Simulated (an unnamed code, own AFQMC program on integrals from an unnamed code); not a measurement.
**MoH3ClO3F2 (singlet): quantum Monte Carlo beside coupled cluster, def2-SVP**

Aim: compute MoH3ClO3F2 (singlet) with auxiliary-field quantum Monte Carlo on the same integrals as coupled cluster, and set the energies side by side.

Method: def2-SVP, frozen cores; program: unnamed code, Gaussian basis, and an in-house AFQMC program on its integrals; all values are calculated.

The runs, in order: CCSD(T) on RHF; CCSD(T) on RHF; PBE (unrestricted); r2SCAN (unrestricted); PBE0 (unrestricted); B3LYP (unrestricted); wB97M-V (unrestricted); B2PLYP (unrestricted); CCSD(T) on RHF; PBE (unrestricted); r2SCAN (unrestricted); PBE0 (unrestricted); B3LYP (unrestricted); wB97M-V (unrestricted); B2PLYP (unrestricted); Phaseless AFQMC, CISD trial on RHF; Phaseless AFQMC, single-determinant trial on RHF; UHF.

18 further runs of the same task are left out: 3 that didn't finish, 15 set aside as unsound or not needed.

## (1) The system

The geometry is a PBE0/def2-SVP stationary point (not a proven minimum). No spin-orbit coupling is included. Elements past krypton take def2 core potentials.

10 atoms, charge 0, spin multiplicity 1.

Atoms are counted from 1 here; the program's logs count them from 0.

Bond lengths: O1–Mo2 1.837 Å, O1–H8 0.967 Å, Mo2–O3 1.852 Å, Mo2–O4 1.844 Å, Mo2–F5 1.868 Å, Mo2–F6 1.861 Å, Mo2–Cl7 2.357 Å, O3–H9 0.969 Å, O4–H10 0.968 Å. Angles: Mo2–O1–H8 127.1°, O1–Mo2–O3 94.3°, O1–Mo2–O4 93.4°, O1–Mo2–F5 99.2°, O1–Mo2–F6 166.3°, O1–Mo2–Cl7 83.3°, O3–Mo2–O4 92.7°, O3–Mo2–F5 82.0°, O3–Mo2–F6 99.1°, O3–Mo2–Cl7 167.8°, O4–Mo2–F5 166.7°, O4–Mo2–F6 83.5°, O4–Mo2–Cl7 99.3°, F5–Mo2–F6 85.3°, F5–Mo2–Cl7 86.6°, F6–Mo2–Cl7 84.1°, Mo2–O3–H9 120.0°, Mo2–O4–H10 124.3°.

## (2) CCSD(T) on RHF

in.yaml reads:

```yaml
crystal:
  periodic: [false, false, false]
  atoms:
    - {symbol: O, position_ang: [-0.766743, -1.530300, -0.312840]}
    - {symbol: Mo, position_ang: [-0.071421, 0.129627, 0.057955]}
    - {symbol: O, position_ang: [1.170283, -0.507336, 1.275467]}
    - {symbol: O, position_ang: [1.130352, 0.057440, -1.338136]}
    - {symbol: F, position_ang: [-1.021865, 0.507764, 1.620638]}
    - {symbol: F, position_ang: [0.389440, 1.932562, 0.084258]}
    - {symbol: Cl, position_ang: [-1.973079, 0.881846, -1.114427]}
    - {symbol: H, position_ang: [-1.515991, -1.733221, -0.889935]}
    - {symbol: H, position_ang: [0.955670, -0.529465, 2.220601]}
    - {symbol: H, position_ang: [1.703355, 0.791084, -1.603572]}
basis:
  gaussian: {orbitals: def2-SVP}
magnetization: {spin_polarized: false}
correlation: {method: ccsd_t, electrons: outside_noble_gas, hamiltonian_folder: ham}
```

Launch:

```
$ dft run in.yaml --threads 1 --pin off --events-out ev --progress --plain --max-ram 24576MiB --backend cuda --devices 0, --max-vram 18GiB
```

The program printed, cut to the lines that bear on the results:

```text
Functional definition: HF
  name "HF"
  cite "Fock, Z. Phys. 61, 126 (1930) doi:10.1007/BF01340294"
  parent pbe
[...]
1280 factors; integrals over basis functions are off by at most 1.1e-3 eV
[...]
mean field -25899.52873300 eV, -951.7901256066 hartree, gradient 4.4e-6 eV, S^2 0.000000; 0 other end points of the search recorded, 0 dependent functions left out
14 core orbitals not correlated: weight in the atoms' cores, before any rotation towards them, 0.988 or more for the frozen orbitals, at most 0.005 for the correlated occupied ones
reference -25899.52873300 eV, -951.7901256066 hartree; 24, 24 occupied and 96, 96 virtual orbitals, 1280 factors
second order -37.52709315 eV of doubles, -0.00000000 eV of singles
cycle   1  -34.36902514 eV  change     3.2e0 eV  update   3.4e-1
[...]
cycle  15  -36.56513097 eV  change   -6.5e-8 eV  update   8.1e-6
perturbative correction -1.58617185 eV, -0.0582907402 hartree
Total energy: -25937.68003581 eV, -953.1921601250 hartree
```

Run time: 2.5 s. Hardware: 1 × NVIDIA H100 80GB HBM3 with 1 thread of AMD EPYC 7R13 (Zen 3), shared host; peak host memory 0.81 GiB.

From the report: correlation -38.1513 eV; T1 0.027; largest double amplitude 0.04.

This run also writes the integrals to the folder ham.

## (3) CCSD(T) on RHF

in.yaml, as its differences from that of step 2:

```diff
@@ -14,4 +14,4 @@
 basis:
-  gaussian: {orbitals: def2-SVP}
+  gaussian: {orbitals: def2-TZVPP}
 magnetization: {spin_polarized: false}
-correlation: {method: ccsd_t, electrons: outside_noble_gas, hamiltonian_folder: ham}
+correlation: {method: ccsd_t, electrons: outside_noble_gas}
```

The command is unchanged.

The program printed, cut to the lines that bear on the results:

```text
Functional definition: HF
  name "HF"
  cite "Fock, Z. Phys. 61, 126 (1930) doi:10.1007/BF01340294"
  parent pbe
[...]
1916 factors; integrals over basis functions are off by at most 9.2e-4 eV
[...]
mean field -25919.77430830 eV, -952.5341367758 hartree, gradient 1.5e-6 eV, S^2 0.000000; 0 other end points of the search recorded, 0 dependent functions left out
14 core orbitals not correlated: weight in the atoms' cores, before any rotation towards them, 0.987 or more for the frozen orbitals, at most 0.006 for the correlated occupied ones
reference -25919.77430830 eV, -952.5341367758 hartree; 24, 24 occupied and 257, 257 virtual orbitals, 1916 factors
second order -47.75843040 eV of doubles, -0.00000000 eV of singles
cycle   1  -44.10264956 eV  change     3.7e0 eV  update   3.3e-1
[...]
cycle  15  -46.52306890 eV  change    4.7e-6 eV  update   8.7e-6
perturbative correction -2.49880500 eV, -0.0918293901 hartree
Total energy: -25968.79618220 eV, -954.3356574137 hartree
```

It took 6 s on 1 × NVIDIA H100 80GB HBM3 with 1 thread of AMD EPYC 7R13 (Zen 3), shared host; peak host memory 0.87 GiB.

From the report: correlation -49.0219 eV; T1 0.026; largest double amplitude 0.04.

## (4) PBE (unrestricted)

in.yaml, as its differences from that of step 3:

```diff
@@ -14,4 +14,5 @@
 basis:
-  gaussian: {orbitals: def2-TZVPP}
-magnetization: {spin_polarized: false}
-correlation: {method: ccsd_t, electrons: outside_noble_gas}
+  gaussian: {orbitals: def2-SVP}
+magnetization: {spin_polarized: true, initial_magnetization: 0}
+hamiltonian: {xc: {name: PBE}}
+output: {orbitals: {seedname: orbitals}}
```

Launch:

```
$ dft run in.yaml --threads 1 --pin off --events-out ev --progress --plain --max-ram 8192MiB --backend cpu
```

The program printed:

```text
Functional definition: PBE
  name "PBE"
  cite "Perdew, Burke & Ernzerhof, Phys. Rev. Lett. 77, 3865 (1996) doi:10.1103/PhysRevLett.77.3865"
  parent pbe
  parameter kappa = 0.804
  parameter beta = 0.06672455060314922
  exchange = pbe_x(kappa = kappa, mu = beta*pi^2/3)
  correlation = pbe_c(beta = beta)
1397 factors; their error is unknown
mean field evaluation 1: about -25957.9225 eV, gradient 7.8e1 eV
mean field evaluation 2: about -25622.6633 eV, gradient 2.5e2 eV
mean field evaluation 4: about -25974.4463 eV, gradient 3.7e1 eV
mean field evaluation 8: about -25979.4877 eV, gradient 1.8e0 eV
mean field evaluation 16: about -25979.4472 eV, gradient 1.6e-2 eV
mean field -25979.44721213 eV, -954.7270755441 hartree, gradient 3.6e-6 eV, S^2 0.000000; 0 other end points of the search recorded, 0 dependent functions left out
reference -25979.44728738 eV, -954.7270783095 hartree; 38, 38 occupied and 96, 96 virtual orbitals, 1397 factors
Total energy: -25979.44728738 eV, -954.7270783095 hartree
```

It took 8.5 s on 1 thread of AMD EPYC 7R13 (Zen 3), shared host; peak memory 0.73 GiB.

From the report: ⟨S²⟩ of the determinant 0.000 (pure singlet: 0.00).

## (5) r2SCAN (unrestricted)

in.yaml, as its differences from that of step 4:

```diff
@@ -16,3 +16,2 @@
 magnetization: {spin_polarized: true, initial_magnetization: 0}
-hamiltonian: {xc: {name: PBE}}
-output: {orbitals: {seedname: orbitals}}
+hamiltonian: {xc: {name: r2SCAN}}
```

The command is unchanged.

The program printed:

```text
Functional definition: r2SCAN
  name "r2SCAN"
  cite "Furness, Kaplan, Ning, Perdew & Sun, J. Phys. Chem. Lett. 11, 8208 (2020) doi:10.1021/acs.jpclett.0c02405"
  cite "Furness, Kaplan, Ning, Perdew & Sun, J. Phys. Chem. Lett. 11, 9248 (2020) doi:10.1021/acs.jpclett.0c03077"
  parent r2scan
  parameter k0 = 0.174
  parameter k1 = 0.065
  parameter a1 = 4.9479
  exchange = r2scan_x(k0 = k0, k1 = k1, a1 = a1)
  correlation = r2scan_c
1397 factors; their error is unknown
mean field evaluation 1: about -25969.9299 eV, gradient 7.5e1 eV
mean field evaluation 2: about -25670.0279 eV, gradient 2.4e2 eV
mean field evaluation 4: about -25986.4511 eV, gradient 3.2e1 eV
mean field evaluation 8: about -25990.0814 eV, gradient 1.2e0 eV
mean field evaluation 16: about -25990.0371 eV, gradient 6.7e-3 eV
mean field -25990.03705421 eV, -955.1162450623 hartree, gradient 5.7e-5 eV, S^2 0.000000; 0 other end points of the search recorded, 0 dependent functions left out
reference -25990.03709392 eV, -955.1162465215 hartree; 38, 38 occupied and 96, 96 virtual orbitals, 1397 factors
Total energy: -25990.03709392 eV, -955.1162465215 hartree
```

It took 20 s on 1 thread of AMD EPYC 7R13 (Zen 3), shared host; peak memory 0.73 GiB.

From the report: ⟨S²⟩ of the determinant 0.000 (pure singlet: 0.00).

## (6) PBE0 (unrestricted)

in.yaml, as its differences from that of step 5:

```diff
@@ -16,2 +16,3 @@
 magnetization: {spin_polarized: true, initial_magnetization: 0}
-hamiltonian: {xc: {name: r2SCAN}}
+hamiltonian: {xc: {name: PBE0}}
+output: {orbitals: {seedname: orbitals}}
```

The command is unchanged.

The program printed:

```text
Functional definition: PBE0
  name "PBE0"
  cite "Adamo & Barone, J. Chem. Phys. 110, 6158 (1999) doi:10.1063/1.478522"
  cite "Perdew, Burke & Ernzerhof, Phys. Rev. Lett. 77, 3865 (1996) doi:10.1103/PhysRevLett.77.3865"
  parent pbe
  parameter a = 0.25
  parameter kappa = 0.804
  parameter beta = 0.06672455060314922
  exchange = (1 - a)*pbe_x(kappa = kappa, mu = beta*pi^2/3) + a*exact_x
  correlation = pbe_c(beta = beta)
1280 factors; integrals over basis functions are off by at most 1.1e-3 eV
mean field evaluation 1: about -25958.9606 eV, gradient 7.1e1 eV
mean field evaluation 2: about -25753.8912 eV, gradient 2.2e2 eV
mean field evaluation 4: about -25976.3566 eV, gradient 1.9e1 eV
mean field evaluation 8: about -25977.5536 eV, gradient 7.8e-1 eV
mean field evaluation 16: about -25977.8514 eV, gradient 3.0e-3 eV
mean field -25977.85142122 eV, -954.6684313098 hartree, gradient 7.7e-5 eV, S^2 0.000000; 0 other end points of the search recorded, 0 dependent functions left out
reference -25977.85147926 eV, -954.6684334425 hartree; 38, 38 occupied and 96, 96 virtual orbitals, 1280 factors
Total energy: -25977.85147926 eV, -954.6684334425 hartree
```

It took 13 s on 1 thread of AMD EPYC 7R13 (Zen 3), shared host; peak memory 0.73 GiB.

From the report: ⟨S²⟩ of the determinant 0.000 (pure singlet: 0.00).

## (7) B3LYP (unrestricted)

in.yaml, as its differences from that of step 6:

```diff
@@ -16,3 +16,2 @@
 magnetization: {spin_polarized: true, initial_magnetization: 0}
-hamiltonian: {xc: {name: PBE0}}
-output: {orbitals: {seedname: orbitals}}
+hamiltonian: {xc: {name: B3LYP}}
```

Same command.

The program printed, cut to the lines that bear on the results:

```text
Functional definition: B3LYP
  name "B3LYP"
  cite "Stephens, Devlin, Chabalowski & Frisch, J. Phys. Chem. 98, 11623 (1994) doi:10.1021/j100096a001"
  cite "Becke, Phys. Rev. A 38, 3098 (1988) doi:10.1103/PhysRevA.38.3098"
  cite "Lee, Yang & Parr, Phys. Rev. B 37, 785 (1988) doi:10.1103/PhysRevB.37.785"
  cite "Vosko, Wilk & Nusair, Can. J. Phys. 58, 1200 (1980) doi:10.1139/p80-159"
[...]
1280 factors; integrals over basis functions are off by at most 1.1e-3 eV
[...]
mean field -25995.03861841 eV, -955.3000491564 hartree, gradient 5.7e-5 eV, S^2 0.000000; 0 other end points of the search recorded, 0 dependent functions left out
reference -25995.03895135 eV, -955.3000613918 hartree; 38, 38 occupied and 96, 96 virtual orbitals, 1280 factors
Total energy: -25995.03895135 eV, -955.3000613918 hartree
```

Run time: 11 s. Hardware: 1 thread of AMD EPYC 7R13 (Zen 3), shared host; peak memory 0.73 GiB.

From the report: ⟨S²⟩ of the determinant 0.000 (pure singlet: 0.00).

## (8) wB97M-V (unrestricted)

in.yaml, as its differences from that of step 7:

```diff
@@ -16,2 +16,3 @@
 magnetization: {spin_polarized: true, initial_magnetization: 0}
-hamiltonian: {xc: {name: B3LYP}}
+hamiltonian: {xc: {name: wB97M-V}}
+output: {orbitals: {seedname: orbitals}}
```

The command is unchanged.

The program printed, cut to the lines that bear on the results:

```text
Functional definition: wB97M-V
  name "wB97M-V"
  cite "Mardirossian & Head-Gordon, J. Chem. Phys. 144, 214110 (2016) doi:10.1063/1.4952647"
  cite "Becke, J. Chem. Phys. 107, 8554 (1997) doi:10.1063/1.475007"
  cite "Vydrov & Van Voorhis, J. Chem. Phys. 133, 244103 (2010) doi:10.1063/1.3521275"
  # Of w^i u^j: cxij and so on, Table III.
[...]
  gx(w, u) = 1 - cx + cx01*u + cx10*w
  gss(w, u) = css00 + css04*u^4 + css10*w + css20*w^2 + css43*w^4*u^3
  gos(w, u) = cos00 + cos10*w + (cos20 + cos21*u)*w^2 + (cos60 + cos61*u)*w^6
[...]
      + integral(e_c_pw_mod_opposite_spin*gos(b97_w_opposite, b97_u_opposite)) + vv10(b, c)
1280 factors; integrals over basis functions are off by at most 1.1e-3 eV
278 factors; integrals over basis functions are off by at most 6.7e-6 eV
[...]
mean field -25987.26903263 eV, -955.0145221456 hartree, gradient 7.0e-5 eV, S^2 0.000000; 0 other end points of the search recorded, 0 dependent functions left out
reference -25987.26912116 eV, -955.0145253991 hartree; 38, 38 occupied and 96, 96 virtual orbitals, 1280 factors
Total energy: -25987.26912116 eV, -955.0145253991 hartree
```

It took 49 s on 1 thread of AMD EPYC 7R13 (Zen 3), shared host; peak memory 0.88 GiB.

From the report: ⟨S²⟩ of the determinant 0.000 (pure singlet: 0.00).

## (9) B2PLYP (unrestricted)

in.yaml, as its differences from that of step 8:

```diff
@@ -16,3 +16,3 @@
 magnetization: {spin_polarized: true, initial_magnetization: 0}
-hamiltonian: {xc: {name: wB97M-V}}
-output: {orbitals: {seedname: orbitals}}
+hamiltonian: {xc: {name: B2PLYP}}
+correlation: {electrons: outside_noble_gas}
```

Launched as before.

The program printed, cut to the lines that bear on the results:

```text
Functional definition: B2PLYP
  name "B2PLYP"
  cite "Grimme, J. Chem. Phys. 124, 034108 (2006) doi:10.1063/1.2148954"
  cite "Becke, Phys. Rev. A 38, 3098 (1988) doi:10.1103/PhysRevA.38.3098"
  cite "Lee, Yang & Parr, Phys. Rev. B 37, 785 (1988) doi:10.1103/PhysRevB.37.785"
[...]
1280 factors; integrals over basis functions are off by at most 1.1e-3 eV
[...]
mean field -25962.82750036 eV, -954.1163124015 hartree, gradient 2.7e-6 eV, S^2 0.000000; 0 other end points of the search recorded, 0 dependent functions left out
14 core orbitals not correlated: weight in the atoms' cores, before any rotation towards them, 0.991 or more for the frozen orbitals, at most 0.004 for the correlated occupied ones
reference -25962.82770933 eV, -954.1163200811 hartree; 24, 24 occupied and 96, 96 virtual orbitals, 1280 factors
second order -47.66444041 eV of doubles, -0.00000000 eV of singles
Total energy: -25975.69710824 eV, -954.5892617679 hartree
```

It took 21 s on 1 thread of AMD EPYC 7R13 (Zen 3), shared host; peak memory 0.73 GiB.

From the report: ⟨S²⟩ of the determinant 0.000 (pure singlet: 0.00).

## (10) CCSD(T) on RHF

in.yaml, as its differences from that of step 9:

```diff
@@ -14,5 +14,4 @@
 basis:
-  gaussian: {orbitals: def2-SVP}
-magnetization: {spin_polarized: true, initial_magnetization: 0}
-hamiltonian: {xc: {name: B2PLYP}}
-correlation: {electrons: outside_noble_gas}
+  gaussian: {orbitals: "def2-QZVPP.json"}
+magnetization: {spin_polarized: false}
+correlation: {method: ccsd_t, electrons: outside_noble_gas}
```

Launch:

```
$ dft run in.yaml --threads 1 --pin off --events-out ev --progress --plain --max-ram 24576MiB --backend cuda --devices 0, --max-vram 18GiB
```

The program printed, cut to the lines that bear on the results:

```text
Functional definition: HF
  name "HF"
  cite "Fock, Z. Phys. 61, 126 (1930) doi:10.1007/BF01340294"
  parent pbe
[...]
3297 factors; integrals over basis functions are off by at most 1.0e-3 eV
[...]
mean field -25920.84414013 eV, -952.5734523706 hartree, gradient 1.6e-6 eV, S^2 0.000000; 1 other end points of the search recorded, 0 dependent functions left out
14 core orbitals not correlated: weight in the atoms' cores, before any rotation towards them, 0.987 or more for the frozen orbitals, at most 0.006 for the correlated occupied ones
reference -25920.84414013 eV, -952.5734523706 hartree; 24, 24 occupied and 488, 488 virtual orbitals, 3297 factors
second order -51.54143933 eV of doubles, -0.00000000 eV of singles
cycle   1  -47.48630954 eV  change     4.1e0 eV  update   3.3e-1
[...]
cycle  15  -49.93183693 eV  change    3.2e-6 eV  update   8.5e-6
perturbative correction -2.78709299 eV, -0.1024237781 hartree
Total energy: -25973.56307004 eV, -954.5108373107 hartree
```

It took 4.2 min on 1 × NVIDIA H100 80GB HBM3 with 1 thread of AMD EPYC 7R13 (Zen 3), shared host; peak host memory 3.2 GiB.

From the report: correlation -52.7189 eV; T1 0.025; largest double amplitude 0.04.

## (11) PBE (unrestricted)

in.yaml, as its differences from that of step 10:

```diff
@@ -14,4 +14,5 @@
 basis:
-  gaussian: {orbitals: "def2-QZVPP.json"}
-magnetization: {spin_polarized: false}
-correlation: {method: ccsd_t, electrons: outside_noble_gas}
+  gaussian: {orbitals: def2-TZVP}
+magnetization: {spin_polarized: true, initial_magnetization: 0}
+hamiltonian: {xc: {name: PBE}}
+output: {orbitals: {seedname: orbitals}}
```

The command is unchanged.

The program printed:

```text
Functional definition: PBE
  name "PBE"
  cite "Perdew, Burke & Ernzerhof, Phys. Rev. Lett. 77, 3865 (1996) doi:10.1103/PhysRevLett.77.3865"
  parent pbe
  parameter kappa = 0.804
  parameter beta = 0.06672455060314922
  exchange = pbe_x(kappa = kappa, mu = beta*pi^2/3)
  correlation = pbe_c(beta = beta)
1461 factors; their error is unknown
mean field evaluation 1: about -25973.3315 eV, gradient 8.9e1 eV
mean field evaluation 2: about -25595.5128 eV, gradient 3.0e2 eV
mean field evaluation 4: about -25983.8164 eV, gradient 6.6e1 eV
mean field evaluation 8: about -25998.4484 eV, gradient 7.7e-1 eV
mean field evaluation 16: about -25998.4371 eV, gradient 9.0e-3 eV
mean field -25998.43709740 eV, -955.4249409560 hartree, gradient 2.9e-5 eV, S^2 0.000000; 0 other end points of the search recorded, 0 dependent functions left out
reference -25998.43717096 eV, -955.4249436591 hartree; 38, 38 occupied and 212, 212 virtual orbitals, 1461 factors
Total energy: -25998.43717096 eV, -955.4249436591 hartree
```

Wall time 4.6 s (1 × NVIDIA H100 80GB HBM3 with 1 thread of AMD EPYC 7R13 (Zen 3), shared host); peak host memory 0.88 GiB.

From the report: ⟨S²⟩ of the determinant 0.000 (pure singlet: 0.00).

## (12) r2SCAN (unrestricted)

in.yaml, as its differences from that of step 11:

```diff
@@ -16,3 +16,2 @@
 magnetization: {spin_polarized: true, initial_magnetization: 0}
-hamiltonian: {xc: {name: PBE}}
-output: {orbitals: {seedname: orbitals}}
+hamiltonian: {xc: {name: r2SCAN}}
```

The command is unchanged.

The program printed:

```text
Functional definition: r2SCAN
  name "r2SCAN"
  cite "Furness, Kaplan, Ning, Perdew & Sun, J. Phys. Chem. Lett. 11, 8208 (2020) doi:10.1021/acs.jpclett.0c02405"
  cite "Furness, Kaplan, Ning, Perdew & Sun, J. Phys. Chem. Lett. 11, 9248 (2020) doi:10.1021/acs.jpclett.0c03077"
  parent r2scan
  parameter k0 = 0.174
  parameter k1 = 0.065
  parameter a1 = 4.9479
  exchange = r2scan_x(k0 = k0, k1 = k1, a1 = a1)
  correlation = r2scan_c
1461 factors; their error is unknown
mean field evaluation 1: about -25986.1787 eV, gradient 8.5e1 eV
mean field evaluation 2: about -25645.4698 eV, gradient 2.9e2 eV
mean field evaluation 4: about -25999.5997 eV, gradient 5.3e1 eV
mean field evaluation 8: about -26009.2220 eV, gradient 5.2e-1 eV
mean field evaluation 16: about -26009.2095 eV, gradient 2.0e-3 eV
mean field -26009.20947011 eV, -955.8208183513 hartree, gradient 1.5e-5 eV, S^2 0.000000; 0 other end points of the search recorded, 0 dependent functions left out
reference -26009.20949425 eV, -955.8208192383 hartree; 38, 38 occupied and 212, 212 virtual orbitals, 1461 factors
Total energy: -26009.20949425 eV, -955.8208192383 hartree
```

Run time: 5.5 s. Hardware: 1 × NVIDIA H100 80GB HBM3 with 1 thread of AMD EPYC 7R13 (Zen 3), shared host; peak host memory 0.97 GiB.

From the report: ⟨S²⟩ of the determinant 0.000 (pure singlet: 0.00).

## (13) PBE0 (unrestricted)

in.yaml, as its differences from that of step 12:

```diff
@@ -16,2 +16,3 @@
 magnetization: {spin_polarized: true, initial_magnetization: 0}
-hamiltonian: {xc: {name: r2SCAN}}
+hamiltonian: {xc: {name: PBE0}}
+output: {orbitals: {seedname: orbitals}}
```

The command is unchanged.

The program printed:

```text
Functional definition: PBE0
  name "PBE0"
  cite "Adamo & Barone, J. Chem. Phys. 110, 6158 (1999) doi:10.1063/1.478522"
  cite "Perdew, Burke & Ernzerhof, Phys. Rev. Lett. 77, 3865 (1996) doi:10.1103/PhysRevLett.77.3865"
  parent pbe
  parameter a = 0.25
  parameter kappa = 0.804
  parameter beta = 0.06672455060314922
  exchange = (1 - a)*pbe_x(kappa = kappa, mu = beta*pi^2/3) + a*exact_x
  correlation = pbe_c(beta = beta)
1543 factors; their error is unknown
mean field evaluation 1: about -25975.9941 eV, gradient 8.0e1 eV
mean field evaluation 2: about -25734.6353 eV, gradient 2.7e2 eV
mean field evaluation 4: about -25994.2149 eV, gradient 2.8e1 eV
mean field evaluation 8: about -25996.6967 eV, gradient 1.8e-1 eV
mean field evaluation 16: about -25996.8416 eV, gradient 4.9e-3 eV
mean field -25996.84160676 eV, -955.3663077563 hartree, gradient 1.8e-5 eV, S^2 0.000000; 0 other end points of the search recorded, 0 dependent functions left out
reference -25996.84165440 eV, -955.3663095070 hartree; 38, 38 occupied and 212, 212 virtual orbitals, 1543 factors
Total energy: -25996.84165440 eV, -955.3663095070 hartree
```

Wall time 4.3 s (1 × NVIDIA H100 80GB HBM3 with 1 thread of AMD EPYC 7R13 (Zen 3), shared host); peak host memory 0.89 GiB.

From the report: ⟨S²⟩ of the determinant 0.000 (pure singlet: 0.00).

(Part 1 of 2 ends here.)
